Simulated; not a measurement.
Debugging a frozen displacement of one atom of CsNa₃, space group Fm-3m (unnamed code through its Python package).

Script `push_csna3.py`:
```python
"""Frozen displacement of one atom in CsNa3."""

import dft as az
import numpy as np

vectors = np.array([
    [0.0, 4.731122, 4.731122],
    [4.731122, 0.0, 4.731122],
    [4.731122, 4.731122, 0.0],
])
xtal = (
    az.Lattice.of(vectors)
    .atom("Cs", (0.0, 0.0, 0.0))
    .atom("Na", (0.25, 0.25, 0.25))
    .atom("Na", (0.75, 0.75, 0.75))
    .atom("Na", (0.5, 0.5, 0.5))
)

inverse = np.linalg.inv(np.array(xtal.lattice.vectors))
home = np.array(xtal.sites[3].position)
values = np.linspace(-0.2, 0.2, 5)
energies, pulls = [], []
for shift in values:
    moved = xtal.move(3, to=home + shift * inverse[2])
    calc = (
        moved.calculation()
        .functional("LDA")
        .basis(80)  # plane waves up to this kinetic energy
        .kpoints(4)
        .occupations("cold", width=0.1)
        .scf(max_iterations=50)
        .forces()  # eV per angstrom
    )
    report = calc.run(threads=1).report
    energies.append(report["free_energy_ev"])
    pulls.append(report["forces_ev_ang"][3][2])

# the force is minus the slope of the free energy
print("shift (A)   dE (eV)   force along z (eV/A)")
for shift, e, f in zip(values, energies, pulls):
    print(f"{shift:8.3f} {e - energies[2]:10.5f} {f:12.4f}")
print(f"stiffness from energies {2 * np.polyfit(values, energies, 2)[0]:.3f}, from forces {-np.polyfit(values, pulls, 1)[0]:.3f} eV/A^2")
```

Running `python push_csna3.py` prints:
```text
DeckWarning: basis.ecutwfc = 80 eV is below the records' recommended 420 eV, and the density's cutoff is lower with it unless basis.ecutrho_ratio is high enough to keep the records' density cutoff: compare with a run at a higher cutoff
Traceback (most recent call last):
  File "push_csna3.py", line 34, in <module>
    report = calc.run(threads=1).report
             ~~~~~~~~^^^^^^^^^^^
  ...
dft.NonConvergedError: refused after 9 iterations: one_centre_occupation = 3.93e0 (threshold 2.00e0); read on the Na atom at site 3 (counted from 0), in its partial waves of l = 1. The loop had accepted its state. The figure is how many electrons the atom's PAW partial-wave expansion lays in one spin orbital inside its sphere. Of a state that the partial waves describe, at an atom whose sphere does not reach far into another's, it is at most what a level can hold: about one, and more with the corrected tetrahedra; the threshold leaves room over one. Most likely the run has filled a ghost state, a level that the dataset's projectors bind and the atom lacks (a dataset that is sound under one functional can have one under another), or spheres, of atoms or of an atom and its images, overlap so deeply that the expansion counts electrons twice. The SCF's residuals do not see that, and the energy, the forces and the levels can be wrong by many eV: no result is given. To try: another dataset for the element (`hamiltonian.pseudopotentials`: `source: dft` if the run read another table, another `kind`, or another file under `paw`); where atoms stand so close that spheres overlap [...]
```
(Warnings from the package without file and line, shortened; library frames cut from the traceback.)

What is wrong, and how is it mended?

The fault: the plane-wave cutoff is far below what the potentials need. Mended:

```diff
--- before
+++ after
@@ -27,3 +27,3 @@
         .functional("LDA")
-        .basis(80)  # plane waves up to this kinetic energy
+        .basis(420)  # plane waves up to this kinetic energy
         .kpoints(4)
```

With that change:

Output of `python push_csna3.py`:
```text
shift (A)   dE (eV)   force along z (eV/A)
  -0.200    0.00452       0.0457
  -0.100    0.00112       0.0224
   0.000    0.00000      -0.0000
   0.100    0.00112      -0.0224
   0.200    0.00452      -0.0457
stiffness from energies 0.226, from forces 0.228 eV/A^2
```

The mesh is modest for a metal, so energies can be off by several to tens of meV an atom and pressures by half a GPa or more; differences at equal mesh fare better. In a metal a curvature from energy changes of a few meV or less hangs on mesh and smearing, in size and even in sign. This cell is a computed structure, which may not be the phase found in nature. All periodic images of the atom move with it, so the curvature is one diagonal element of the zone-centre force constants and no normal mode; a positive value doesn't exclude soft modes in which several atoms move. The whole script took 20 s on 1 thread of Intel(R) Xeon(R) Platinum 8488C (Sapphire Rapids), on a shared host, peak memory 0.48 GiB.

(Lines on the test bed's own set-up are left out of the output.)
